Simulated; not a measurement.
# CH₅BN₂O: single points with varied inputs

How do the results and run time of CH₅BN₂O respond when the settings are drawn wide?

The runs use an electronic-structure code, Gaussian basis; the settings change from run to run.

## 1. The molecule

The geometry comes from an earlier relaxation with PBE0-D4 in a triple-zeta def2 set; it is a stationary point, not always the lowest conformer.

SMILES `N=COBN`, 10 atoms, charge 0, spin multiplicity 1.

Atoms are counted from 1 here; the program's logs count them from 0.

Bond lengths: N1–C2 1.263 Å, N1–H6 1.015 Å, C2–O3 1.332 Å, C2–H7 1.094 Å, O3–B4 1.402 Å, B4–N5 1.384 Å, B4–H8 1.194 Å, N5–H9 1.009 Å, N5–H10 1.004 Å. Angles: C2–N1–H6 110.1°, N1–C2–O3 124.8°, N1–C2–H7 125.0°, O3–C2–H7 110.3°, C2–O3–B4 126.6°, O3–B4–N5 123.5°, O3–B4–H8 114.5°, N5–B4–H8 122.0°, B4–N5–H9 120.9°, B4–N5–H10 122.0°, H9–N5–H10 117.1°.

Geometry (Å):

```tsv
atom	x (Å)	y (Å)	z (Å)
N1	-0.2408	1.4808	0.5282
C2	0.2233	0.5705	1.2698
O3	0.4504	-0.6836	0.8813
B4	0.2219	-1.2172	-0.3953
N5	-0.2868	-0.4811	-1.4505
H6	-0.3237	2.3473	1.0498
H7	0.4964	0.6966	2.3212
H8	0.5029	-2.3727	-0.5075
H9	-0.5189	0.4947	-1.3381
H10	-0.4416	-0.8866	-2.3556
```

## 2. wB97X-V/cc-pVDZ

Options: high accuracy.

The input, in.yaml:

```yaml
crystal:
  periodic: [false, false, false]
  atoms:
    - {symbol: N, position_ang: [-0.240833, 1.480841, 0.528158]}
    - {symbol: C, position_ang: [0.223287, 0.570470, 1.269812]}
    - {symbol: O, position_ang: [0.450408, -0.683615, 0.881264]}
    - {symbol: B, position_ang: [0.221888, -1.217222, -0.395343]}
    - {symbol: N, position_ang: [-0.286814, -0.481100, -1.450536]}
    - {symbol: H, position_ang: [-0.323724, 2.347323, 1.049769]}
    - {symbol: H, position_ang: [0.496352, 0.696616, 2.321199]}
    - {symbol: H, position_ang: [0.502922, -2.372664, -0.507525]}
    - {symbol: H, position_ang: [-0.518911, 0.494716, -1.338095]}
    - {symbol: H, position_ang: [-0.441575, -0.886564, -2.355602]}
basis:
  gaussian: {orbitals: cc-pVDZ}
hamiltonian: {xc: {name: wB97X-V}}
accuracy: high
```

The run is started by

```bash
> dft run in.yaml --threads 2 --pin off --events-out ev --progress --plain --max-ram 4352MiB
```

What it wrote:

```text
Functional definition: wB97X-V
  name "wB97X-V"
  cite "Mardirossian & Head-Gordon, Phys. Chem. Chem. Phys. 16, 9904 (2014) doi:10.1039/C3CP54374A"
  cite "Becke, J. Chem. Phys. 107, 8554 (1997) doi:10.1063/1.475007"
  cite "Vydrov & Van Voorhis, J. Chem. Phys. 133, 244103 (2010) doi:10.1063/1.3521275"
  parameter omega = 0.3/bohr
  parameter cx = 0.167
  parameter cx1 = 0.603
  parameter cx2 = 1.194
  parameter css0 = 0.556
  parameter css1 = -0.257
  parameter cos0 = 1.219
  parameter cos1 = -1.850
  parameter b = 6.0
  parameter c = 0.01
  exchange = spin_sum(e_x_unif_sr(omega)*poly(b97_u_x, 1 - cx, cx1, cx2)) + cx*exact_x_sr(omega) + exact_x_lr(omega)
  correlation = spin_sum(e_c_pw_same_spin*poly(b97_u_same, css0, css1))
      + integral(e_c_pw_opposite_spin*poly(b97_u_opposite, cos0, cos1)) + vv10(b, c)
2258 factors; integrals over basis functions are off by at most 3.4e-9 eV
379 factors; integrals over basis functions are off by at most 2.4e-9 eV
mean field evaluation 1: about -6816.0733 eV, gradient 5.4e1 eV
mean field evaluation 2: about -6817.1856 eV, gradient 5.0e1 eV
mean field evaluation 4: about -6821.7948 eV, gradient 2.9e0 eV
mean field evaluation 8: about -6821.9970 eV, gradient 1.4e-1 eV
mean field evaluation 16: about -6821.9970 eV, gradient 1.0e-4 eV
mean field -6821.99703400 eV, -250.7037668837 hartree, gradient 3.5e-8 eV, S^2 0.000000; 0 other end points of the search recorded, 0 dependent functions left out
reference -6821.99703383 eV, -250.7037668775 hartree; 19, 19 occupied and 76, 76 virtual orbitals, 2258 factors
Total energy: -6821.99703383 eV, -250.7037668775 hartree
```

Wall time 36 s (2 threads of Arm Neoverse V1, shared host); peak memory 0.53 GiB.

## 3. PBEsol/x2c-TZVPPall

Set apart from the defaults: D4 dispersion.

Changes to in.yaml since step 2:

```diff
@@ -14,4 +14,3 @@
 basis:
-  gaussian: {orbitals: cc-pVDZ}
-hamiltonian: {xc: {name: wB97X-V}}
-accuracy: high
+  gaussian: {orbitals: x2c-TZVPPall}
+hamiltonian: {xc: {name: PBEsol}, dispersion: d4}
```

Same command.

What it wrote:

```text
Functional definition: PBEsol
  name "PBEsol"
  cite "Perdew et al., Phys. Rev. Lett. 100, 136406 (2008) doi:10.1103/PhysRevLett.100.136406"
  cite "Perdew, Burke & Ernzerhof, Phys. Rev. Lett. 77, 3865 (1996) doi:10.1103/PhysRevLett.77.3865"
  parent pbesol
  exchange = pbesol_x
  correlation = pbesol_c
1106 factors; their error is unknown
mean field evaluation 1: about -6780.9897 eV, gradient 8.9e1 eV
mean field evaluation 2: about -6744.0882 eV, gradient 1.5e2 eV
mean field evaluation 4: about -6794.8394 eV, gradient 2.3e1 eV
mean field evaluation 8: about -6795.8524 eV, gradient 2.7e-1 eV
mean field evaluation 16: about -6795.8353 eV, gradient 3.3e-4 eV
mean field -6795.83531843 eV, -249.7423415697 hartree, gradient 5.4e-5 eV, S^2 0.000000; 0 other end points of the search recorded, 0 dependent functions left out
reference -6795.83535903 eV, -249.7423430617 hartree; 19, 19 occupied and 206, 206 virtual orbitals, 1106 factors
Total energy: -6795.89026862 eV, -249.7443609517 hartree
Relativity: scalar
```

It took 3 s on 2 threads of Arm Neoverse V1, shared host; peak memory 0.44 GiB.

## 4. wB97/x2c-TZVPPall

Set apart from the defaults: unrestricted orbitals, a grid of angular degree 47, the search for lower states set to full.

Changes to in.yaml since step 3:

```diff
@@ -14,3 +14,6 @@
 basis:
-  gaussian: {orbitals: x2c-TZVPPall}
-hamiltonian: {xc: {name: PBEsol}, dispersion: d4}
+  gaussian: {orbitals: x2c-TZVPPall, final_grid: {core_spheres: 20, valence_spheres: 16, degree: 47}}
+magnetization: {spin_polarized: true, initial_magnetization: 0}
+hamiltonian: {xc: {name: wB97}}
+scf: {lower_state_search: full}
+output: {forces: true}
```

Same command.

What it wrote:

```text
Functional definition: wB97
  name "wB97"
  cite "Chai & Head-Gordon, J. Chem. Phys. 128, 084106 (2008) doi:10.1063/1.2834918"
  cite "Becke, J. Chem. Phys. 107, 8554 (1997) doi:10.1063/1.475007"
  parameter omega = 0.4/bohr
  parameter cx1 = 1.13116
  parameter cx2 = -2.74915
  parameter cx3 = 12.0900
  parameter cx4 = -5.71642
  parameter css1 = -2.55352
  parameter css2 = 11.8926
  parameter css3 = -26.9452
  parameter css4 = 17.0927
  parameter cos1 = 3.99051
  parameter cos2 = -17.0066
  parameter cos3 = 1.07292
  parameter cos4 = 8.88211
  # The coefficients of nought are those of the uniform gas.
  exchange = spin_sum(e_x_unif_sr(omega)*poly(b97_u_x, 1, cx1, cx2, cx3, cx4)) + exact_x_lr(omega)
  correlation = spin_sum(e_c_pw_same_spin*poly(b97_u_same, 1, css1, css2, css3, css4))
      + integral(e_c_pw_opposite_spin*poly(b97_u_opposite, 1, cos1, cos2, cos3, cos4))
1106 factors; their error is unknown
359 factors; integrals over basis functions are off by at most 2.6e-5 eV
mean field evaluation 1: about -6821.9517 eV, gradient 4.5e1 eV
mean field evaluation 2: about -6823.5011 eV, gradient 4.0e1 eV
mean field evaluation 4: about -6829.0446 eV, gradient 2.0e0 eV
mean field evaluation 8: about -6829.0629 eV, gradient 5.7e-2 eV
mean field evaluation 16: about -6829.0455 eV, gradient 1.2e-4 eV
mean field -6829.04550522 eV, -250.9627934234 hartree, gradient 4.4e-5 eV, S^2 0.000000; 0 other end points of the search recorded, 0 dependent functions left out
the calculation of the forces begins
reference -6829.04549459 eV, -250.9627930328 hartree; 19, 19 occupied and 206, 206 virtual orbitals, 1106 factors
Total energy: -6829.04549459 eV, -250.9627930328 hartree
Relativity: scalar
Atom 0 at    -0.240833     1.480841     0.528158 Å, force    -0.043602     0.164769     0.003587 eV/Å
Atom 1 at     0.223287     0.570470     1.269812 Å, force    -0.007106     0.214817     0.175227 eV/Å
Atom 2 at     0.450408    -0.683615     0.881264 Å, force     0.120121    -0.174957     0.248202 eV/Å
Atom 3 at     0.221888    -1.217222    -0.395343 Å, force     0.036575    -0.284102    -0.138307 eV/Å
Atom 4 at    -0.286814    -0.481100    -1.450536 Å, force    -0.120509     0.186063    -0.239268 eV/Å
Atom 5 at    -0.323724     2.347323     1.049769 Å, force     0.011269    -0.059853    -0.016792 eV/Å
Atom 6 at     0.496352     0.696616     2.321199 Å, force    -0.009477     0.035366     0.000176 eV/Å
Atom 7 at     0.502922    -2.372664    -0.507525 Å, force     0.009234    -0.035252    -0.001248 eV/Å
Atom 8 at    -0.518911     0.494716    -1.338095 Å, force     0.000094    -0.061108    -0.055994 eV/Å
Atom 9 at    -0.441575    -0.886564    -2.355602 Å, force     0.003400     0.014257     0.024418 eV/Å
Dipole moment:    -0.045478     0.232757     0.061058 e Å
```

It took 16 s on 2 threads of Arm Neoverse V1, shared host; peak memory 0.46 GiB.

Largest force 0.327 eV/Å, dipole 1.18 D, ⟨S²⟩ 0.000.

## 5. r2SCAN/def2-mTZVP

Options: rVV10 dispersion, the search for lower states set to off.

Changes to in.yaml since step 4:

```diff
@@ -14,6 +14,5 @@
 basis:
-  gaussian: {orbitals: x2c-TZVPPall, final_grid: {core_spheres: 20, valence_spheres: 16, degree: 47}}
-magnetization: {spin_polarized: true, initial_magnetization: 0}
-hamiltonian: {xc: {name: wB97}}
-scf: {lower_state_search: full}
+  gaussian: {orbitals: def2-mTZVP}
+hamiltonian: {xc: {name: r2SCAN}, dispersion: rvv10}
+scf: {lower_state_search: off}
 output: {forces: true}
```

Same command.

What it wrote:

```text
Functional definition: r2SCAN+rVV10
  name "r2SCAN+rVV10"
  cite "Furness, Kaplan, Ning, Perdew & Sun, J. Phys. Chem. Lett. 11, 8208 (2020) doi:10.1021/acs.jpclett.0c02405"
  cite "Furness, Kaplan, Ning, Perdew & Sun, J. Phys. Chem. Lett. 11, 9248 (2020) doi:10.1021/acs.jpclett.0c03077"
  cite "Vydrov & Van Voorhis, J. Chem. Phys. 133, 244103 (2010) doi:10.1063/1.3521275"
  cite "Sabatini, Gorni & de Gironcoli, Phys. Rev. B 87, 041108(R) (2013) doi:10.1103/PhysRevB.87.041108"
  cite "Ning et al., Phys. Rev. B 106, 075422 (2022) doi:10.1103/PhysRevB.106.075422"
  parent "r2scan"
  parameter k0 = 0.174
  parameter k1 = 0.065
  parameter a1 = 4.9479
  exchange = r2scan_x(k0 = k0, k1 = k1, a1 = a1)
  correlation = r2scan_c + rvv10(11.95, 0.0093)
these checks for a lower state are left out or cut short: stability, starts, cluster_reference, orbital_swaps, neighbouring_geometries, increment
1006 factors; their error is unknown
mean field evaluation 1: about -6807.9550 eV, gradient 8.3e1 eV
mean field evaluation 2: about -6786.7950 eV, gradient 1.2e2 eV
mean field evaluation 4: about -6820.2254 eV, gradient 1.4e1 eV
mean field evaluation 8: about -6820.6176 eV, gradient 1.4e-1 eV
mean field evaluation 16: about -6820.5941 eV, gradient 6.8e-4 eV
mean field -6820.59406880 eV, -250.6522088635 hartree, gradient 8.5e-6 eV, S^2 0.000000; 0 other end points of the search recorded, 0 dependent functions left out
the calculation of the forces begins
reference -6820.59408109 eV, -250.6522093154 hartree; 19, 19 occupied and 96, 96 virtual orbitals, 1006 factors
Total energy: -6820.59408109 eV, -250.6522093154 hartree
Atom 0 at    -0.240833     1.480841     0.528158 Å, force    -0.191705     0.189054    -0.480431 eV/Å
Atom 1 at     0.223287     0.570470     1.269812 Å, force     0.098578     0.081885     0.413216 eV/Å
Atom 2 at     0.450408    -0.683615     0.881264 Å, force     0.111712    -0.360483     0.047177 eV/Å
Atom 3 at     0.221888    -1.217222    -0.395343 Å, force     0.045415    -0.219357    -0.047984 eV/Å
Atom 4 at    -0.286814    -0.481100    -1.450536 Å, force     0.030906    -0.003593     0.102121 eV/Å
Atom 5 at    -0.323724     2.347323     1.049769 Å, force    -0.013954     0.181578     0.121291 eV/Å
Atom 6 at     0.496352     0.696616     2.321199 Å, force     0.031917    -0.018495     0.091709 eV/Å
Atom 7 at     0.502922    -2.372664    -0.507525 Å, force    -0.006815     0.029382     0.003929 eV/Å
Atom 8 at    -0.518911     0.494716    -1.338095 Å, force    -0.059361     0.168738    -0.045848 eV/Å
Atom 9 at    -0.441575    -0.886564    -2.355602 Å, force    -0.046693    -0.048709    -0.205178 eV/Å
Dipole moment:    -0.057052     0.251253     0.038673 e Å
Checks for a lower state left out: stability, starts, cluster_reference, orbital_swaps, neighbouring_geometries, increment
```

It took 4.6 s on 2 threads of Arm Neoverse V1, shared host; peak memory 0.44 GiB.

Largest force 0.551 eV/Å, dipole 1.25 D.

## 6. r2SCANh/6-31G*

Changes to in.yaml since step 5:

```diff
@@ -14,5 +14,3 @@
 basis:
-  gaussian: {orbitals: def2-mTZVP}
-hamiltonian: {xc: {name: r2SCAN}, dispersion: rvv10}
-scf: {lower_state_search: off}
-output: {forces: true}
+  gaussian: {orbitals: "6-31G*"}
+hamiltonian: {xc: {name: r2SCANh}}
```

The command is unchanged.

What it wrote:

```text
Functional definition: r2SCANh
  name "r2SCANh"
  cite "Bursch, Neugebauer, Ehlert & Grimme, J. Chem. Phys. 156, 134105 (2022) doi:10.1063/5.0086040"
  cite "Furness, Kaplan, Ning, Perdew & Sun, J. Phys. Chem. Lett. 11, 8208 (2020) doi:10.1021/acs.jpclett.0c02405"
  cite "Furness, Kaplan, Ning, Perdew & Sun, J. Phys. Chem. Lett. 11, 9248 (2020) doi:10.1021/acs.jpclett.0c03077"
  parent r2scan
  parameter a = 0.1
  parameter k0 = 0.174
  parameter k1 = 0.065
  parameter a1 = 4.9479
  exchange = (1 - a)*r2scan_x(k0 = k0, k1 = k1, a1 = a1) + a*exact_x
  correlation = r2scan_c
1023 factors; their error is unknown
mean field evaluation 1: about -6811.0331 eV, gradient 6.6e1 eV
mean field evaluation 2: about -6801.1914 eV, gradient 9.2e1 eV
mean field evaluation 4: about -6819.2629 eV, gradient 6.6e0 eV
mean field evaluation 8: about -6819.3451 eV, gradient 1.6e-1 eV
mean field evaluation 16: about -6819.2996 eV, gradient 5.8e-5 eV
mean field -6819.29963044 eV, -250.6046391315 hartree, gradient 5.8e-5 eV, S^2 0.000000; 0 other end points of the search recorded, 0 dependent functions left out
reference -6819.29963625 eV, -250.6046393449 hartree; 19, 19 occupied and 66, 66 virtual orbitals, 1023 factors
Total energy: -6819.29963625 eV, -250.6046393449 hartree
```

Run time: 2.7 s. Hardware: 2 threads of Arm Neoverse V1, shared host; peak memory 0.44 GiB.

(Part 1 of 2 ends here.)
